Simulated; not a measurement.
# GaH (triplet): PBE, BLYP, r2SCAN, PBE0, B3LYP, wB97M-V, HSE06 over vertical spin and charge gaps, cc-pVQZ

Aim: run GaH (triplet) with these functionals over vertical spin and charge gaps, and hold them against the top wave-function level at the same points.

Method: cc-pVQZ, all electrons in the functionals; program: unnamed code, Gaussian basis.

Plan: PBE, BLYP, r2SCAN, PBE0, B3LYP, wB97M-V, HSE06, at charge 0, triplet; charge 0, singlet; charge 0, quintet; charge 1, doublet; charge 1, quartet (not every functional at every point).

17 further runs of the same task are left out: 4 for a known fault of the program, 6 that didn't finish, 7 set aside as unsound or not needed. Runs told in other sessions of the task aren't counted.

## Step 1: The geometry

The geometry is a PBE0/def2-TZVP stationary point (not a proven minimum). No spin-orbit coupling is included. The filled d shell of Ga may be among the frozen orbitals whatever the setting's name suggests.

2 atoms, charge 0, spin multiplicity 3.

Atoms are counted from 1 here; the program's logs count them from 0.

Bond lengths: Ga1–H2 1.607 Å.

No dispersion term is added; wB97M-V holds VV10 nonlocal correlation. B3LYP takes the VWN-RPA correlation. HSE06 is the plane-wave form.

The geometry shown and the zero of energy belong to the point charge 0, triplet. The yardstick, FCI, and other wave-function levels (R restricted, U unrestricted, valence and pair active spaces) come from earlier runs.

## Step 2: PBE, charge 0, triplet

in.yaml reads:

```yaml
crystal:
  periodic: [false, false, false]
  atoms:
    - {symbol: Ga, position_ang: [0.000000, 0.000000, 0.000000]}
    - {symbol: H, position_ang: [0.000000, 0.000000, 1.606800]}
basis:
  gaussian: {orbitals: cc-pVQZ}
magnetization: {spin_polarized: true, initial_magnetization: 2}
hamiltonian: {xc: {name: PBE}}
output: {orbitals: {seedname: orbitals}}
```

Started as:

```
$ dft run in.yaml --threads 1 --pin off --events-out ev --progress --plain --max-ram 2393MiB
```

What it wrote, shortened:

```text
Functional definition: PBE
  name "PBE"
  cite "Perdew, Burke & Ernzerhof, Phys. Rev. Lett. 77, 3865 (1996) doi:10.1103/PhysRevLett.77.3865"
  parent pbe
[...]
480 factors; their error is unknown
[...]
mean field -52384.24661430 eV, -1925.0855557578 hartree, gradient 6.7e-6 eV, S^2 2.003496; 1 other end points of the search recorded, 0 dependent functions left out
reference -52384.24665667 eV, -1925.0855573148 hartree; 17, 15 occupied and 81, 83 virtual orbitals, 480 factors
Total energy: -52384.24665667 eV, -1925.0855573148 hartree
```

Wall time 2 s (1 thread of Arm Neoverse V2, shared host).

From the report: ⟨S²⟩ of the determinant 2.003 (pure triplet: 2.00).

## Step 3: PBE, charge 0, singlet

Edit in.yaml of step 2 so:

```diff
@@ -7,3 +7,2 @@
   gaussian: {orbitals: cc-pVQZ}
-magnetization: {spin_polarized: true, initial_magnetization: 2}
 hamiltonian: {xc: {name: PBE}}
```

Launched as before.

What it wrote, shortened:

```text
Functional definition: PBE
  name "PBE"
  cite "Perdew, Burke & Ernzerhof, Phys. Rev. Lett. 77, 3865 (1996) doi:10.1103/PhysRevLett.77.3865"
  parent pbe
[...]
480 factors; their error is unknown
[...]
mean field -52386.25161272 eV, -1925.1592380909 hartree, gradient 8.7e-6 eV, S^2 0.000000; 0 other end points of the search recorded, 0 dependent functions left out
reference -52386.25164909 eV, -1925.1592394275 hartree; 16, 16 occupied and 82, 82 virtual orbitals, 480 factors
Total energy: -52386.25164909 eV, -1925.1592394275 hartree
```

Wall time 0.84 s (1 thread of Arm Neoverse V2, shared host).

From charge 0, triplet: -193.5 kJ/mol.

## Step 4: PBE, charge 0, quintet

Edit in.yaml of step 3 so:

```diff
@@ -7,2 +7,3 @@
   gaussian: {orbitals: cc-pVQZ}
+magnetization: {spin_polarized: true, initial_magnetization: 4}
 hamiltonian: {xc: {name: PBE}}
```

The command is unchanged.

What it wrote, shortened:

```text
Functional definition: PBE
  name "PBE"
  cite "Perdew, Burke & Ernzerhof, Phys. Rev. Lett. 77, 3865 (1996) doi:10.1103/PhysRevLett.77.3865"
  parent pbe
[...]
480 factors; their error is unknown
[...]
mean field -52377.99306198 eV, -1924.8557419490 hartree, gradient 6.2e-5 eV, S^2 6.001863; 0 other end points of the search recorded, 0 dependent functions left out
reference -52377.99310319 eV, -1924.8557434633 hartree; 18, 14 occupied and 80, 84 virtual orbitals, 480 factors
Total energy: -52377.99310319 eV, -1924.8557434633 hartree
```

Run time: 1.4 s. Hardware: 1 thread of Arm Neoverse V2, shared host.

From the report: ⟨S²⟩ of the determinant 6.002 (pure quintet: 6.00).

From charge 0, triplet: +603.4 kJ/mol.

## Step 5: PBE, charge 1, doublet

Edit in.yaml of step 4 so:

```diff
@@ -7,3 +7,4 @@
   gaussian: {orbitals: cc-pVQZ}
-magnetization: {spin_polarized: true, initial_magnetization: 4}
+total_charge: 1
+magnetization: {spin_polarized: true, initial_magnetization: 1}
 hamiltonian: {xc: {name: PBE}}
```

Launched as before.

What it wrote, shortened:

```text
Functional definition: PBE
  name "PBE"
  cite "Perdew, Burke & Ernzerhof, Phys. Rev. Lett. 77, 3865 (1996) doi:10.1103/PhysRevLett.77.3865"
  parent pbe
[...]
480 factors; their error is unknown
[...]
mean field -52377.90111370 eV, -1924.8523629119 hartree, gradient 3.4e-5 eV, S^2 0.755826; 0 other end points of the search recorded, 0 dependent functions left out
reference -52377.90114963 eV, -1924.8523642325 hartree; 16, 15 occupied and 82, 83 virtual orbitals, 480 factors
Total energy: -52377.90114963 eV, -1924.8523642325 hartree
```

Run time: 1.5 s. Hardware: 1 thread of Arm Neoverse V2, shared host.

From the report: ⟨S²⟩ of the determinant 0.756 (pure doublet: 0.75).

From charge 0, triplet: +612.2 kJ/mol.

## Step 6: PBE, charge 1, quartet

Edit in.yaml of step 5 so:

```diff
@@ -8,3 +8,3 @@
 total_charge: 1
-magnetization: {spin_polarized: true, initial_magnetization: 1}
+magnetization: {spin_polarized: true, initial_magnetization: 3}
 hamiltonian: {xc: {name: PBE}}
```

Launched as before.

What it wrote, shortened:

```text
Functional definition: PBE
  name "PBE"
  cite "Perdew, Burke & Ernzerhof, Phys. Rev. Lett. 77, 3865 (1996) doi:10.1103/PhysRevLett.77.3865"
  parent pbe
[...]
480 factors; their error is unknown
[...]
mean field -52370.78800446 eV, -1924.5909609687 hartree, gradient 2.9e-5 eV, S^2 3.751441; 3 other end points of the search recorded, 0 dependent functions left out
reference -52370.78805188 eV, -1924.5909627116 hartree; 17, 14 occupied and 81, 84 virtual orbitals, 480 factors
Total energy: -52370.78805188 eV, -1924.5909627116 hartree
```

It took 2 s on 1 thread of Arm Neoverse V2, shared host.

From the report: ⟨S²⟩ of the determinant 3.751 (pure quartet: 3.75).

From charge 0, triplet: +1298.6 kJ/mol.

## Step 7: BLYP, charge 0, triplet

in.yaml reads:

```yaml
crystal:
  periodic: [false, false, false]
  atoms:
    - {symbol: Ga, position_ang: [0.000000, 0.000000, 0.000000]}
    - {symbol: H, position_ang: [0.000000, 0.000000, 1.606800]}
basis:
  gaussian: {orbitals: cc-pVQZ}
magnetization: {spin_polarized: true, initial_magnetization: 2}
hamiltonian: {xc: {name: BLYP}}
```

Same command.

What it wrote, shortened:

```text
Functional definition: BLYP
  name "BLYP"
  cite "Becke, Phys. Rev. A 38, 3098 (1988) doi:10.1103/PhysRevA.38.3098"
  cite "Lee, Yang & Parr, Phys. Rev. B 37, 785 (1988) doi:10.1103/PhysRevB.37.785"
[...]
480 factors; their error is unknown
[...]
mean field -52394.20562169 eV, -1925.4515425291 hartree, gradient 8.2e-6 eV, S^2 2.003483; 1 other end points of the search recorded, 0 dependent functions left out
reference -52394.20586696 eV, -1925.4515515425 hartree; 17, 15 occupied and 81, 83 virtual orbitals, 480 factors
Total energy: -52394.20586696 eV, -1925.4515515425 hartree
```

Run time: 2 s. Hardware: 1 thread of Arm Neoverse V2, shared host.

From the report: ⟨S²⟩ of the determinant 2.003 (pure triplet: 2.00).

## Step 8: BLYP, charge 0, singlet

Edit in.yaml of step 7 so:

```diff
@@ -7,3 +7,2 @@
   gaussian: {orbitals: cc-pVQZ}
-magnetization: {spin_polarized: true, initial_magnetization: 2}
 hamiltonian: {xc: {name: BLYP}}
```

Same command.

What it wrote, shortened:

```text
Functional definition: BLYP
  name "BLYP"
  cite "Becke, Phys. Rev. A 38, 3098 (1988) doi:10.1103/PhysRevA.38.3098"
  cite "Lee, Yang & Parr, Phys. Rev. B 37, 785 (1988) doi:10.1103/PhysRevB.37.785"
[...]
480 factors; their error is unknown
[...]
mean field -52396.39681027 eV, -1925.5320672240 hartree, gradient 4.1e-6 eV, S^2 0.000000; 0 other end points of the search recorded, 0 dependent functions left out
reference -52396.39705764 eV, -1925.5320763149 hartree; 16, 16 occupied and 82, 82 virtual orbitals, 480 factors
Total energy: -52396.39705764 eV, -1925.5320763149 hartree
```

Run time: 0.9 s. Hardware: 1 thread of Arm Neoverse V2, shared host.

From charge 0, triplet: -211.4 kJ/mol.

## Step 9: BLYP, charge 0, quintet

Edit in.yaml of step 8 so:

```diff
@@ -7,2 +7,3 @@
   gaussian: {orbitals: cc-pVQZ}
+magnetization: {spin_polarized: true, initial_magnetization: 4}
 hamiltonian: {xc: {name: BLYP}}
```

Launched as before.

What it wrote, shortened:

```text
Functional definition: BLYP
  name "BLYP"
  cite "Becke, Phys. Rev. A 38, 3098 (1988) doi:10.1103/PhysRevA.38.3098"
  cite "Lee, Yang & Parr, Phys. Rev. B 37, 785 (1988) doi:10.1103/PhysRevB.37.785"
[...]
480 factors; their error is unknown
[...]
mean field -52387.50461260 eV, -1925.2052849871 hartree, gradient 6.2e-5 eV, S^2 6.001169; 0 other end points of the search recorded, 0 dependent functions left out
reference -52387.50487694 eV, -1925.2052947015 hartree; 18, 14 occupied and 80, 84 virtual orbitals, 480 factors
Total energy: -52387.50487694 eV, -1925.2052947015 hartree
```

Wall time 1.5 s (1 thread of Arm Neoverse V2, shared host).

From the report: ⟨S²⟩ of the determinant 6.001 (pure quintet: 6.00).

From charge 0, triplet: +646.5 kJ/mol.

## Step 10: r2SCAN, charge 0, triplet

Edit in.yaml of step 9 so:

```diff
@@ -7,3 +7,3 @@
   gaussian: {orbitals: cc-pVQZ}
-magnetization: {spin_polarized: true, initial_magnetization: 4}
-hamiltonian: {xc: {name: BLYP}}
+magnetization: {spin_polarized: true, initial_magnetization: 2}
+hamiltonian: {xc: {name: r2SCAN}}
```

The command is unchanged.

What it wrote, shortened:

```text
Functional definition: r2SCAN
  name "r2SCAN"
  cite "Furness, Kaplan, Ning, Perdew & Sun, J. Phys. Chem. Lett. 11, 8208 (2020) doi:10.1021/acs.jpclett.0c02405"
  cite "Furness, Kaplan, Ning, Perdew & Sun, J. Phys. Chem. Lett. 11, 9248 (2020) doi:10.1021/acs.jpclett.0c03077"
  parent r2scan
[...]
480 factors; their error is unknown
[...]
mean field -52391.96033677 eV, -1925.3690298303 hartree, gradient 5.5e-5 eV, S^2 2.008434; 1 other end points of the search recorded, 0 dependent functions left out
reference -52391.96035748 eV, -1925.3690305911 hartree; 17, 15 occupied and 81, 83 virtual orbitals, 480 factors
Total energy: -52391.96035748 eV, -1925.3690305911 hartree
```

Wall time 4.6 s (1 thread of Arm Neoverse V2, shared host).

From the report: ⟨S²⟩ of the determinant 2.008 (pure triplet: 2.00).

## Step 11: r2SCAN, charge 0, singlet

Edit in.yaml of step 10 so:

```diff
@@ -7,3 +7,2 @@
   gaussian: {orbitals: cc-pVQZ}
-magnetization: {spin_polarized: true, initial_magnetization: 2}
 hamiltonian: {xc: {name: r2SCAN}}
```

Launched as before.

What it wrote, shortened:

```text
Functional definition: r2SCAN
  name "r2SCAN"
  cite "Furness, Kaplan, Ning, Perdew & Sun, J. Phys. Chem. Lett. 11, 8208 (2020) doi:10.1021/acs.jpclett.0c02405"
  cite "Furness, Kaplan, Ning, Perdew & Sun, J. Phys. Chem. Lett. 11, 9248 (2020) doi:10.1021/acs.jpclett.0c03077"
  parent r2scan
[...]
480 factors; their error is unknown
[...]
mean field -52393.78209296 eV, -1925.4359781351 hartree, gradient 1.9e-5 eV, S^2 0.000000; 0 other end points of the search recorded, 0 dependent functions left out
reference -52393.78210500 eV, -1925.4359785776 hartree; 16, 16 occupied and 82, 82 virtual orbitals, 480 factors
Total energy: -52393.78210500 eV, -1925.4359785776 hartree
```

Wall time 1.6 s (1 thread of Arm Neoverse V2, shared host).

From charge 0, triplet: -175.8 kJ/mol.

## Step 12: r2SCAN, charge 0, quintet

Edit in.yaml of step 11 so:

```diff
@@ -7,2 +7,3 @@
   gaussian: {orbitals: cc-pVQZ}
+magnetization: {spin_polarized: true, initial_magnetization: 4}
 hamiltonian: {xc: {name: r2SCAN}}
```

Launched as before.

What it wrote, shortened:

```text
Functional definition: r2SCAN
  name "r2SCAN"
  cite "Furness, Kaplan, Ning, Perdew & Sun, J. Phys. Chem. Lett. 11, 8208 (2020) doi:10.1021/acs.jpclett.0c02405"
  cite "Furness, Kaplan, Ning, Perdew & Sun, J. Phys. Chem. Lett. 11, 9248 (2020) doi:10.1021/acs.jpclett.0c03077"
  parent r2scan
[...]
480 factors; their error is unknown
[...]
mean field -52386.05224551 eV, -1925.1519114810 hartree, gradient 8.1e-6 eV, S^2 6.003356; 0 other end points of the search recorded, 0 dependent functions left out
reference -52386.05226579 eV, -1925.1519122262 hartree; 18, 14 occupied and 80, 84 virtual orbitals, 480 factors
Total energy: -52386.05226579 eV, -1925.1519122262 hartree
```

It took 2.9 s on 1 thread of Arm Neoverse V2, shared host.

From the report: ⟨S²⟩ of the determinant 6.003 (pure quintet: 6.00).

From charge 0, triplet: +570.0 kJ/mol.

## Step 13: r2SCAN, charge 1, doublet

Edit in.yaml of step 12 so:

```diff
@@ -7,3 +7,5 @@
   gaussian: {orbitals: cc-pVQZ}
-magnetization: {spin_polarized: true, initial_magnetization: 4}
+total_charge: 1
+magnetization: {spin_polarized: true, initial_magnetization: 1}
 hamiltonian: {xc: {name: r2SCAN}}
+output: {forces: true}
```

Launched as before.

What it wrote, shortened:

```text
Functional definition: r2SCAN
  name "r2SCAN"
  cite "Furness, Kaplan, Ning, Perdew & Sun, J. Phys. Chem. Lett. 11, 8208 (2020) doi:10.1021/acs.jpclett.0c02405"
  cite "Furness, Kaplan, Ning, Perdew & Sun, J. Phys. Chem. Lett. 11, 9248 (2020) doi:10.1021/acs.jpclett.0c03077"
  parent r2scan
[...]
480 factors; their error is unknown
[...]
mean field -52385.48140127 eV, -1925.1309333420 hartree, gradient 1.9e-5 eV, S^2 0.765380; 0 other end points of the search recorded, 0 dependent functions left out
[...]
reference -52385.48141299 eV, -1925.1309337728 hartree; 16, 15 occupied and 82, 83 virtual orbitals, 480 factors
Total energy: -52385.48141299 eV, -1925.1309337728 hartree
Atom 0 at     0.000000     0.000000     0.000000 Å, force    -0.000000    -0.000000    -0.347243 eV/Å
Atom 1 at     0.000000     0.000000     1.606800 Å, force     0.000000     0.000000     0.347243 eV/Å
Dipole moment:     0.000000    -0.000000     0.041937 e Å
```

Run time: 3.7 s. Hardware: 1 thread of Arm Neoverse V2, shared host.

From the report: ⟨S²⟩ of the determinant 0.765 (pure doublet: 0.75).

From charge 0, triplet: +625.1 kJ/mol.

## Step 14: r2SCAN, charge 1, quartet

Edit in.yaml of step 13 so:

```diff
@@ -8,4 +8,3 @@
 total_charge: 1
-magnetization: {spin_polarized: true, initial_magnetization: 1}
+magnetization: {spin_polarized: true, initial_magnetization: 3}
 hamiltonian: {xc: {name: r2SCAN}}
-output: {forces: true}
```

Launched as before.

What it wrote, shortened:

```text
Functional definition: r2SCAN
  name "r2SCAN"
  cite "Furness, Kaplan, Ning, Perdew & Sun, J. Phys. Chem. Lett. 11, 8208 (2020) doi:10.1021/acs.jpclett.0c02405"
  cite "Furness, Kaplan, Ning, Perdew & Sun, J. Phys. Chem. Lett. 11, 9248 (2020) doi:10.1021/acs.jpclett.0c03077"
  parent r2scan
[...]
480 factors; their error is unknown
[...]
mean field -52378.70135112 eV, -1924.8817710949 hartree, gradient 1.1e-5 eV, S^2 3.752637; 2 other end points of the search recorded, 0 dependent functions left out
reference -52378.70136694 eV, -1924.8817716759 hartree; 17, 14 occupied and 81, 84 virtual orbitals, 480 factors
Total energy: -52378.70136694 eV, -1924.8817716759 hartree
```

It took 4.5 s on 1 thread of Arm Neoverse V2, shared host.

From the report: ⟨S²⟩ of the determinant 3.753 (pure quartet: 3.75).

From charge 0, triplet: +1279.3 kJ/mol.

## Step 15: PBE0, charge 0, triplet

in.yaml reads:

```yaml
crystal:
  periodic: [false, false, false]
  atoms:
    - {symbol: Ga, position_ang: [0.000000, 0.000000, 0.000000]}
    - {symbol: H, position_ang: [0.000000, 0.000000, 1.606800]}
basis:
  gaussian: {orbitals: cc-pVQZ}
magnetization: {spin_polarized: true, initial_magnetization: 2}
hamiltonian: {xc: {name: PBE0}}
output: {orbitals: {seedname: orbitals}}
```

The command is unchanged.

What it wrote, shortened:

```text
Functional definition: PBE0
  name "PBE0"
  cite "Adamo & Barone, J. Chem. Phys. 110, 6158 (1999) doi:10.1063/1.478522"
  cite "Perdew, Burke & Ernzerhof, Phys. Rev. Lett. 77, 3865 (1996) doi:10.1103/PhysRevLett.77.3865"
  parent pbe
[...]
568 factors; their error is unknown
[...]
mean field -52385.35667873 eV, -1925.1263498733 hartree, gradient 7.6e-5 eV, S^2 2.005904; 1 other end points of the search recorded, 0 dependent functions left out
reference -52385.35671080 eV, -1925.1263510516 hartree; 17, 15 occupied and 81, 83 virtual orbitals, 568 factors
Total energy: -52385.35671080 eV, -1925.1263510516 hartree
```

Run time: 2.4 s. Hardware: 1 thread of Arm Neoverse V2, shared host.

From the report: ⟨S²⟩ of the determinant 2.006 (pure triplet: 2.00).

## Step 16: PBE0, charge 0, singlet

Edit in.yaml of step 15 so:

```diff
@@ -7,3 +7,2 @@
   gaussian: {orbitals: cc-pVQZ}
-magnetization: {spin_polarized: true, initial_magnetization: 2}
 hamiltonian: {xc: {name: PBE0}}
```

The command is unchanged.

What it wrote, shortened:

```text
Functional definition: PBE0
  name "PBE0"
  cite "Adamo & Barone, J. Chem. Phys. 110, 6158 (1999) doi:10.1063/1.478522"
  cite "Perdew, Burke & Ernzerhof, Phys. Rev. Lett. 77, 3865 (1996) doi:10.1103/PhysRevLett.77.3865"
  parent pbe
[...]
568 factors; their error is unknown
[...]
mean field -52387.29156431 eV, -1925.1974556070 hartree, gradient 8.1e-6 eV, S^2 0.000000; 0 other end points of the search recorded, 0 dependent functions left out
reference -52387.29159164 eV, -1925.1974566111 hartree; 16, 16 occupied and 82, 82 virtual orbitals, 568 factors
Total energy: -52387.29159164 eV, -1925.1974566111 hartree
```

Wall time 0.96 s (1 thread of Arm Neoverse V2, shared host).

From charge 0, triplet: -186.7 kJ/mol.

## Step 17: PBE0, charge 0, quintet

Edit in.yaml of step 16 so:

```diff
@@ -7,2 +7,3 @@
   gaussian: {orbitals: cc-pVQZ}
+magnetization: {spin_polarized: true, initial_magnetization: 4}
 hamiltonian: {xc: {name: PBE0}}
```

Launched as before.

What it wrote, shortened:

```text
Functional definition: PBE0
  name "PBE0"
  cite "Adamo & Barone, J. Chem. Phys. 110, 6158 (1999) doi:10.1063/1.478522"
  cite "Perdew, Burke & Ernzerhof, Phys. Rev. Lett. 77, 3865 (1996) doi:10.1103/PhysRevLett.77.3865"
  parent pbe
[...]
568 factors; their error is unknown
[...]
mean field -52379.35031131 eV, -1924.9056199417 hartree, gradient 4.5e-5 eV, S^2 6.001961; 0 other end points of the search recorded, 0 dependent functions left out
reference -52379.35034293 eV, -1924.9056211038 hartree; 18, 14 occupied and 80, 84 virtual orbitals, 568 factors
Total energy: -52379.35034293 eV, -1924.9056211038 hartree
```

Run time: 1.7 s. Hardware: 1 thread of Arm Neoverse V2, shared host.

From the report: ⟨S²⟩ of the determinant 6.002 (pure quintet: 6.00).

From charge 0, triplet: +579.5 kJ/mol.

## Step 18: PBE0, charge 1, doublet

in.yaml reads:

```yaml
crystal:
  periodic: [false, false, false]
  atoms:
    - {symbol: Ga, position_ang: [0.000000, 0.000000, 0.000000]}
    - {symbol: H, position_ang: [0.000000, 0.000000, 1.606800]}
basis:
  gaussian: {orbitals: cc-pVQZ}
total_charge: 1
magnetization: {spin_polarized: true, initial_magnetization: 1}
hamiltonian: {xc: {name: PBE0}}
output: {forces: true, orbitals: {seedname: orbitals}}
```

Launched as before.

What it wrote, shortened:

```text
Functional definition: PBE0
  name "PBE0"
  cite "Adamo & Barone, J. Chem. Phys. 110, 6158 (1999) doi:10.1063/1.478522"
  cite "Perdew, Burke & Ernzerhof, Phys. Rev. Lett. 77, 3865 (1996) doi:10.1103/PhysRevLett.77.3865"
  parent pbe
[...]
568 factors; their error is unknown
[...]
mean field -52378.97742479 eV, -1924.8919166150 hartree, gradient 3.1e-5 eV, S^2 0.760416; 0 other end points of the search recorded, 0 dependent functions left out
[...]
reference -52378.97745098 eV, -1924.8919175774 hartree; 16, 15 occupied and 82, 83 virtual orbitals, 568 factors
Total energy: -52378.97745098 eV, -1924.8919175774 hartree
Atom 0 at     0.000000     0.000000     0.000000 Å, force    -0.000000     0.000000    -0.387297 eV/Å
Atom 1 at     0.000000     0.000000     1.606800 Å, force     0.000000     0.000000     0.387297 eV/Å
Dipole moment:     0.000000    -0.000000     0.039591 e Å
```

It took 2 s on 1 thread of Arm Neoverse V2, shared host.

From the report: ⟨S²⟩ of the determinant 0.760 (pure doublet: 0.75).

From charge 0, triplet: +615.5 kJ/mol.

## Step 19: PBE0, charge 1, quartet

Edit in.yaml of step 18 so:

```diff
@@ -8,4 +8,4 @@
 total_charge: 1
-magnetization: {spin_polarized: true, initial_magnetization: 1}
+magnetization: {spin_polarized: true, initial_magnetization: 3}
 hamiltonian: {xc: {name: PBE0}}
-output: {forces: true, orbitals: {seedname: orbitals}}
+output: {orbitals: {seedname: orbitals}}
```

The command is unchanged.

What it wrote, shortened:

```text
Functional definition: PBE0
  name "PBE0"
  cite "Adamo & Barone, J. Chem. Phys. 110, 6158 (1999) doi:10.1063/1.478522"
  cite "Perdew, Burke & Ernzerhof, Phys. Rev. Lett. 77, 3865 (1996) doi:10.1103/PhysRevLett.77.3865"
  parent pbe
[...]
568 factors; their error is unknown
[...]
mean field -52372.12711788 eV, -1924.6401724793 hartree, gradient 1.5e-5 eV, S^2 3.751474; 0 other end points of the search recorded, 0 dependent functions left out
reference -52372.12715263 eV, -1924.6401737565 hartree; 17, 14 occupied and 81, 84 virtual orbitals, 568 factors
Total energy: -52372.12715263 eV, -1924.6401737565 hartree
```

Wall time 1.6 s (1 thread of Arm Neoverse V2, shared host).

From the report: ⟨S²⟩ of the determinant 3.751 (pure quartet: 3.75).

From charge 0, triplet: +1276.5 kJ/mol.

(Part 1 of 2 ends here.)
